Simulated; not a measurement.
# CdSe: an energy map of one atom

Aim: for CdSe, map the energy of atom 2 (Se) over a plane.

Program: an electronic-structure code. Level of theory: DFT PBE, scalar-relativistic, plane waves, PAW. These are calculated values, not measurements.

## (1) The starting structure

Symmetry: F-43m, No. 216, cubic system. Conventional cell: a = 6.141 Å, b = 6.141 Å, c = 6.141 Å, α = 90.00°, β = 90.00°, γ = 90.00°. Around Cd (site symmetry -43m) lie 4 Se at 2.66 Å. Se (site symmetry -43m) is surrounded by 4 Cd at 2.66 Å.

Coordinates:

```
Cd Se
1.0
     0.00000    3.07027    3.07027
     3.07027    0.00000    3.07027
     3.07027    3.07027    0.00000
Cd Se
1 1
Direct
  0.00000 0.00000 0.00000
  0.75000 0.75000 0.75000
```

It goes back to an entry of the Materials Project, which need not be the stable form.

The cell is taken as given, not relaxed at this level.

## (2) Zero of energy

The reference gives a free energy of -13724.7906 eV, pressure 1.29 GPa, largest force 0.000 eV/Å and gap on the mesh 0.55 eV. It was computed beforehand with the settings of the runs below.

## (3) Setting up an energy map of one atom

Atom 2 (Se) is moved by p along (1.000, 0.000, 0.000) and q along (0.000, 1.000, 0.000) (Å), all else fixed; its images in the other cells move with it. Points alike by symmetry are run once.

## (4) At p = -0.450, q = -0.450

input.yaml reads:

```yaml
crystal:
  lattice:
    - [0.0, 3.0702711986, 3.0702711986]
    - [3.0702711986, 0.0, 3.0702711986]
    - [3.0702711986, 3.0702711986, 0.0]
  atoms:
    - { symbol: Cd, position: [0.0, 0.0, 0.0] }
    - { symbol: Se, position: [0.75, 0.75, 0.6034331429] }
basis:
  ecutwfc: 420
kpoints:
  mp_grid: { grid: [10, 10, 10] }
hamiltonian:
  xc: pbe
scf:
  occupations: { method: gaussian, width: 0.05 }
output:
  forces: true
  stress: true
  eigenvalues: true
```

Started as:

```console
> dft run input.yaml --threads 1 --pin off --max-ram 1228MiB --backend cpu --events-out ev --progress --plain --runs-dir out
```

Log, shortened:

```text
Warning: RAYON_NUM_THREADS=1 ignored (pool sized by the plan → 1); use --threads N
[...]
Pseudopotentials: kind: paw
Pseudopotential: Cd, paw, valence charge 20, recommended cutoff 420 eV (normal), Cd.paw
Pseudopotential: Se, paw, valence charge 16, recommended cutoff 420 eV (normal), Se.paw
Functional definition: PBE
[...]
Crystal: 2 atoms, lattice volume = 57.884 Å³
Basis set: ecut = 420 eV, 1139 PW (Γ), exchange–correlation on 60×60×60 points (8 copies of the dense FFT grid, shifted against one another)
Bands: 22, of which v1, the nominal top of the filled ones, is band 18 counted from 1 (17 counted from 0)
Symmetry: 2 space group operations
Space group: Cm (ITA 8), of the structure as read, at distance tolerance 3.9e-5 Å
k-points: 282 of 1000 (time reversal used)
[...]
SCF iter   1: F=—  HF=-13723.612855 eV  |F-HF|=—  |Δ(HF+E_count)|=         —  Δρ=1.65e-3  dr2=2.57e-3  ethr=1.77e-3  ⟨swp⟩=6.0  Hψ=27511  notcnv=0
[...]
SCF iter   6: F=-13723.614013 eV  HF=-13723.614013 eV  |F-HF|=3.37e-8  |Δ(HF+E_count)|=   8.15e-7  Δρ=5.97e-6  dr2=1.76e-8  ethr=2.78e-10  ⟨swp⟩=5.1  Hψ=27220  notcnv=0
[...]
SCF converged after 6 iterations
Free energy (F): -13723.614013 eV
[...]
E sigma→0 (E₀):  -13723.614013 eV
Fermi energy:    7.561902 eV
[...]
--- Forces (eV/Å), atoms counted from 1 ---
  atom   1  Cd    -3.18460767    -3.18460767     4.07086713
  atom   2  Se     3.18462497     3.18462497    -4.07087735
[...]
--- Stress (GPa, compression-positive) ---
        7.031868       8.441318     -11.878195
        8.441318       7.031868     -11.878195
      -11.878195     -11.878195      15.818241
  P = ⅓ Tr σ = 9.9607 GPa (99.607 kbar)
--- Band table (eV; the first three rows and the last of 282) ---
  k-point 0: bands = ["-94.9366", "-56.0939", "-55.9793", "-55.9616", "-39.5901", "-39.5666", "-39.5153", "-39.4568", "-39.4518", "-5.8822", "-1.3735", "-1.3025", "-1.0009", "-0.7557", "-0.7496", "6.4199", "7.0325", "7.3187", "7.8051", "12.7582", "13.5977", "14.1254"]
[...]
```

It took 9 s on 1 thread of an x86-64 CPU, shared host; peak memory 0.66 GiB.

## (5) At p = -0.450, q = 0.000

Changes to input.yaml since step 4:

```diff
@@ -7,3 +7,3 @@
     - { symbol: Cd, position: [0.0, 0.0, 0.0] }
-    - { symbol: Se, position: [0.75, 0.75, 0.6034331429] }
+    - { symbol: Se, position: [0.8232834285, 0.6767165715, 0.6767165715] }
 basis:
```

Started as:

```console
> dft run input.yaml --threads 1 --pin off --max-ram 1228MiB --backend cpu --events-out ev --progress --plain --runs-dir out
```

Log, shortened:

```text
Warning: RAYON_NUM_THREADS=1 ignored (pool sized by the plan → 1); use --threads N
[...]
[... 4 set-up lines as earlier in the session ...]
[...]
Crystal: 2 atoms, lattice volume = 57.884 Å³
Basis set: ecut = 420 eV, 1139 PW (Γ), exchange–correlation on 60×60×60 points (8 copies of the dense FFT grid, shifted against one another)
Bands: 22, of which v1, the nominal top of the filled ones, is band 18 counted from 1 (17 counted from 0)
Symmetry: 4 space group operations
Space group: Imm2 (ITA 44), of the structure as read, at distance tolerance 3.9e-5 Å
k-points: 171 of 1000 (time reversal used)
[...]
SCF iter   1: F=—  HF=-13724.359536 eV  |F-HF|=—  |Δ(HF+E_count)|=         —  Δρ=1.29e-3  dr2=1.68e-3  ethr=1.77e-3  ⟨swp⟩=6.0  Hψ=16452  notcnv=0
[...]
SCF iter   6: F=-13724.360131 eV  HF=-13724.360131 eV  |F-HF|=2.54e-8  |Δ(HF+E_count)|=   6.64e-7  Δρ=4.68e-6  dr2=1.27e-8  ethr=2.78e-10  ⟨swp⟩=5.0  Hψ=15930  notcnv=0
[...]
SCF converged after 6 iterations
Free energy (F): -13724.360131 eV
[...]
E sigma→0 (E₀):  -13724.360131 eV
Fermi energy:    7.491389 eV
[...]
--- Forces (eV/Å), atoms counted from 1 ---
  atom   1  Cd    -1.81037195     0.00000000     0.00000000
  atom   2  Se     1.81041461    -0.00000000     0.00000000
[...]
--- Stress (GPa, compression-positive) ---
        1.939680       0.000000      -0.000000
        0.000000       6.180702      -7.853134
       -0.000000      -7.853134       6.180702
  P = ⅓ Tr σ = 4.7670 GPa (47.670 kbar)
--- Band table (eV; the first three rows and the last of 171) ---
  k-point 0: bands = ["-94.7103", "-55.7885", "-55.7790", "-55.7731", "-39.5520", "-39.5426", "-39.5075", "-39.4637", "-39.4602", "-5.5944", "-1.1948", "-0.8975", "-0.7550", "-0.6476", "-0.5775", "6.5396", "7.1006", "7.1071", "7.8557", "12.9951", "13.1751", "13.6577"]
[...]
```

Run time: 5.4 s. Hardware: 1 thread of an x86-64 CPU, shared host; peak memory 0.54 GiB.

## (6) At p = -0.450, q = -0.225

Changes to input.yaml since step 5:

```diff
@@ -7,3 +7,3 @@
     - { symbol: Cd, position: [0.0, 0.0, 0.0] }
-    - { symbol: Se, position: [0.8232834285, 0.6767165715, 0.6767165715] }
+    - { symbol: Se, position: [0.7866417143, 0.7133582857, 0.6400748572] }
 basis:
```

Started as:

```console
> dft run input.yaml --threads 1 --pin off --max-ram 1228MiB --backend cpu --events-out ev --progress --plain --runs-dir out
```

Log, shortened:

```text
[...]
SCF converged after 6 iterations
Free energy (F): -13724.168203 eV
[...]
E sigma→0 (E₀):  -13724.168203 eV
Fermi energy:    7.506961 eV
[...]
--- Forces (eV/Å), atoms counted from 1 ---
  atom   1  Cd    -2.15428491    -1.69053263     1.86961030
  atom   2  Se     2.15431690     1.69054487    -1.86961911
[...]
--- Stress (GPa, compression-positive) ---
        3.242801       4.394920      -5.485736
        4.394920       6.471834      -8.982882
       -5.485736      -8.982882       8.632667
  P = ⅓ Tr σ = 6.1158 GPa (61.158 kbar)
--- Band table (eV; the first three rows and the last of 504) ---
  k-point 0: bands = ["-94.7695", "-55.8752", "-55.8293", "-55.8176", "-39.5618", "-39.5476", "-39.5069", "-39.4609", "-39.4570", "-5.6674", "-1.2448", "-1.0249", "-0.8073", "-0.6709", "-0.6242", "6.5187", "7.0789", "7.1822", "7.8280", "12.8858", "13.3137", "13.7932"]
[...]
```

Run time: 15 s. Hardware: 1 thread of an x86-64 CPU, shared host; peak memory 0.87 GiB.

## (7) p = -0.225, q = 0.000

Changes to input.yaml since step 6:

```diff
@@ -7,3 +7,3 @@
     - { symbol: Cd, position: [0.0, 0.0, 0.0] }
-    - { symbol: Se, position: [0.7866417143, 0.7133582857, 0.6400748572] }
+    - { symbol: Se, position: [0.7866417143, 0.7133582857, 0.7133582857] }
 basis:
```

Started as:

```console
> dft run input.yaml --threads 1 --pin off --max-ram 1228MiB --backend cpu --events-out ev --progress --plain --runs-dir out
```

Log, shortened:

```text
Warning: RAYON_NUM_THREADS=1 ignored (pool sized by the plan → 1); use --threads N
[...]
[... 4 set-up lines as earlier in the session ...]
[...]
Crystal: 2 atoms, lattice volume = 57.884 Å³
Basis set: ecut = 420 eV, 1139 PW (Γ), exchange–correlation on 60×60×60 points (8 copies of the dense FFT grid, shifted against one another)
Bands: 22, of which v1, the nominal top of the filled ones, is band 18 counted from 1 (17 counted from 0)
[... 2 set-up lines as earlier in the session ...]
k-points: 171 of 1000 (time reversal used)
[...]
SCF iter   1: F=—  HF=-13724.678051 eV  |F-HF|=—  |Δ(HF+E_count)|=         —  Δρ=1.13e-3  dr2=1.50e-3  ethr=1.77e-3  ⟨swp⟩=5.9  Hψ=16305  notcnv=0
[...]
SCF iter   6: F=-13724.678466 eV  HF=-13724.678466 eV  |F-HF|=1.83e-8  |Δ(HF+E_count)|=   5.62e-7  Δρ=3.44e-6  dr2=6.61e-9  ethr=2.78e-10  ⟨swp⟩=5.1  Hψ=15275  notcnv=0
[...]
SCF converged after 6 iterations
Free energy (F): -13724.678466 eV
[...]
E sigma→0 (E₀):  -13724.678466 eV
Fermi energy:    7.409414 eV
[...]
--- Forces (eV/Å), atoms counted from 1 ---
  atom   1  Cd    -0.98275082     0.00000000     0.00000000
  atom   2  Se     0.98279865    -0.00000000     0.00000000
[...]
--- Stress (GPa, compression-positive) ---
        1.475902       0.000000      -0.000000
        0.000000       2.559937      -3.708779
       -0.000000      -3.708779       2.559937
  P = ⅓ Tr σ = 2.1986 GPa (21.986 kbar)
--- Band table (eV; the first three rows and the last of 171) ---
  k-point 0: bands = ["-94.5566", "-55.6266", "-55.6259", "-55.6247", "-39.5418", "-39.5397", "-39.5184", "-39.4998", "-39.4967", "-5.4221", "-0.9394", "-0.8041", "-0.7051", "-0.4791", "-0.4623", "6.8750", "7.0911", "7.1394", "7.6795", "12.9918", "13.0032", "13.2411"]
[...]
```

Wall time 5.2 s (1 thread of an x86-64 CPU, shared host); peak memory 0.55 GiB.

## (8) Point p = -0.225, q = -0.225

Changes to input.yaml since step 7:

```diff
@@ -7,3 +7,3 @@
     - { symbol: Cd, position: [0.0, 0.0, 0.0] }
-    - { symbol: Se, position: [0.7866417143, 0.7133582857, 0.7133582857] }
+    - { symbol: Se, position: [0.75, 0.75, 0.6767165715] }
 basis:
```

Started as:

```console
> dft run input.yaml --threads 1 --pin off --max-ram 1228MiB --backend cpu --events-out ev --progress --plain --runs-dir out
```

Log, shortened:

```text
[...]
SCF converged after 6 iterations
Free energy (F): -13724.545992 eV
[...]
E sigma→0 (E₀):  -13724.545992 eV
Fermi energy:    7.423312 eV
[...]
--- Forces (eV/Å), atoms counted from 1 ---
  atom   1  Cd    -1.16263055    -1.16263055     0.86741894
  atom   2  Se     1.16266681     1.16266681    -0.86743419
[...]
--- Stress (GPa, compression-positive) ---
        2.769513       2.317806      -4.213873
        2.317806       2.769513      -4.213873
       -4.213874      -4.213874       4.127958
  P = ⅓ Tr σ = 3.2223 GPa (32.223 kbar)
--- Band table (eV; the first three rows and the last of 282) ---
  k-point 0: bands = ["-94.6125", "-55.6945", "-55.6812", "-55.6709", "-39.5495", "-39.5413", "-39.5133", "-39.4870", "-39.4841", "-5.4833", "-1.0192", "-0.8914", "-0.7090", "-0.5276", "-0.5106", "6.7768", "7.1279", "7.1434", "7.7031", "12.9360", "13.0799", "13.4110"]
[...]
```

Wall time 8.6 s (1 thread of an x86-64 CPU, shared host); peak memory 0.66 GiB.

## (9) All points together

Energy above the undisturbed cell in eV/cell; points alike by symmetry are filled in, and a dash was not computed:

```
 p \ q  -0.450  -0.225  0.000  0.225  0.450
-0.450   1.177   0.622  0.430  0.622  1.177
-0.225   0.622   0.245  0.112  0.245  0.622
 0.000   0.430   0.112  0.000  0.112  0.430
 0.225   0.622   0.245  0.112  0.245  0.622
 0.450   1.177   0.622  0.430  0.622  1.177
```

Pressure in GPa:

```csv
p \ q,-0.450,-0.225,0.000,0.225,0.450
-0.450,10.0,6.1,4.8,6.1,10.0
-0.225,6.1,3.2,2.2,3.2,6.1
0.000,4.8,2.2,1.3,2.2,4.8
0.225,6.1,3.2,2.2,3.2,6.1
0.450,10.0,6.1,4.8,6.1,10.0
```

Gap on the mesh in eV:

```
 p \ q  -0.450  -0.225  0.000  0.225  0.450
-0.450    0.49    0.65   0.73   0.65   0.49
-0.225    0.65    0.56   0.54   0.56   0.65
 0.000    0.73    0.54   0.55   0.54   0.73
 0.225    0.65    0.56   0.54   0.56   0.65
 0.450    0.49    0.65   0.73   0.65   0.49
```

## (10) What came out

| quantity | value |
| --- | --- |
| highest point | 1.177 eV/cell at (p, q) = (-0.450, -0.450) |
| lowest point away from the origin | 0.112 eV/cell at (-0.225, 0.000) |

What this shows: No computed point lies below the origin. The gap on the mesh runs from 0.49 to 0.73 eV over the map.

These are semilocal Kohn-Sham gaps, which aren't the measured quantity. Such gaps usually fall short of the measured ones.
